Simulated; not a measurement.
# Ba2ZrS4: a relaxation, part 2 of 2

The task: find the equilibrium cell of Ba2ZrS4.

DFT PBEsol, scalar-relativistic, plane waves, PAW. Earlier steps stand in the parts before.

## (4) Variant: mp_grid.shift [0.5, 0.5, 0.5]

input.yaml

```yaml
crystal:
  lattice:
    - [-2.4628431986, 2.4628431986, 7.7873029819]
    - [2.4628431986, -2.4628431986, 7.7873029819]
    - [2.4628431986, 2.4628431986, -7.7873029819]
  atoms:
    - { symbol: Ba, position: [0.6409938965, 0.6409938965, 0.0] }
    - { symbol: Ba, position: [0.3590061035, 0.3590061035, 0.0] }
    - { symbol: Zr, position: [0.0, 0.0, 0.0] }
    - { symbol: S, position: [0.5, 0.0, 0.5] }
    - { symbol: S, position: [0.0, 0.5, 0.5] }
    - { symbol: S, position: [0.8357746606, 0.8357746606, 0.0] }
    - { symbol: S, position: [0.1642253394, 0.1642253394, 0.0] }
basis:
  ecutwfc: 420
kpoints:
  mp_grid: { grid: [10, 10, 10], shift: [0.5, 0.5, 0.5] }
hamiltonian:
  xc: pbesol
scf:
  occupations: { method: gaussian, width: 0.02 }
output:
  forces: true
  eigenvalues: true
  stress: true
```

The run is started by

```bash
> dft run input.yaml --threads 4 --pin off --max-ram 9216MiB --backend cpu --events-out ev --progress --plain --runs-dir out
```

What it wrote, cut to the lines that bear on the results:

```text
Warning: RAYON_NUM_THREADS=4 ignored (pool sized by the plan → 4); use --threads N
[...]
Pseudopotentials: kind: paw
Pseudopotential: Ba, paw, valence charge 10, recommended cutoff 420 eV (normal), Ba.paw
Pseudopotential: Zr, paw, valence charge 12, recommended cutoff 420 eV (normal), Zr.paw
Pseudopotential: S, paw, valence charge 6, recommended cutoff 420 eV (normal), S.paw
Functional definition: PBEsol
[...]
Crystal: 7 atoms, lattice volume = 188.939 Å³
Basis set: ecut = 420 eV, 3727 PW (Γ), FFT grids on a1+a3, a2+a3, a3, exchange–correlation on 72×72×120 points (8 copies of the dense FFT grid, shifted against one another)
Bands: 35, of which v1, the nominal top of the filled ones, is band 28 counted from 1 (27 counted from 0)
Symmetry: 16 space group operations
Space group: I4/mmm (ITA 139), of the structure as read, at distance tolerance 5.7e-5 Å
k-points: 99 of 1000
[...]
SCF iter   7: F=-19407.250202 eV  HF=-19407.250202 eV  |F-HF|=2.04e-8  |Δ(HF+E_count)|=   4.26e-7  Δρ=4.62e-6  dr2=7.14e-8  ethr=1.79e-10  ⟨swp⟩=8.6  Hψ=17801  notcnv=0
[...]
SCF converged after 7 iterations
Free energy (F): -19407.250202 eV
[...]
E sigma→0 (E₀):  -19407.250202 eV
Fermi energy:    7.240304 eV
[...]
--- Forces (eV/Å), atoms counted from 1 ---
  atom   1  Ba     0.00000000     0.00000000     0.00287740
  atom   2  Ba     0.00000000     0.00000000    -0.00287740
  atom   3  Zr    -0.00000000     0.00000000     0.00000000
  atom   4  S      0.00000000     0.00000000     0.00000000
  atom   5  S     -0.00000000     0.00000000     0.00000000
  atom   6  S      0.00000000     0.00000000     0.00449118
  atom   7  S      0.00000000     0.00000000    -0.00449118
[...]
--- Stress (GPa, compression-positive) ---
        0.004197       0.000000       0.000000
        0.000000       0.004197      -0.000000
       -0.000000       0.000000      -0.032902
  P = ⅓ Tr σ = -0.0082 GPa (-0.082 kbar)
--- Band table (eV; the first three rows and the last of 99) ---
[...]
```

It took 9.2 s on 4 threads of Arm Neoverse V2, shared host; peak memory 0.85 GiB.

```tsv
run	ending	energy change	pressure (GPa)	gap (eV)	force (eV/Å)	cycles	time
step 3	converged	0	0.0	0.46	0.00	-	49 s
variant	converged	0.0 meV/atom	0.0	0.48	0.00	7	9.2 s
```

Changing the k-point mesh hardly moves the energy: 0.0 meV/atom.

## (5) Outcome

This closing draws on all 2 parts. Changes of volume or cell count from the first structure of part 1.

| quantity | value |
| --- | --- |
| relaxed cell (conventional) | a = 4.926 Å, b = 4.926 Å, c = 15.575 Å, α = 90.00°, β = 90.00°, γ = 90.00° |
| space group (0.01 Å) | I4/mmm (No. 139) |
| volume | 26.99 Å³/atom |
| formation energy (elements from runs with the same settings, not shown) | -1.98 eV/atom |
| gap on the mesh | 0.46 eV |
| step 4, run with mp_grid.shift [0.5, 0.5, 0.5] (against step 3) | 0.0 meV/atom |

The cell shrank by 4.4 % in volume on relaxing.

The gaps are Kohn-Sham values of a semilocal functional, not quasiparticle or optical gaps. Such gaps usually fall short of the measured ones.
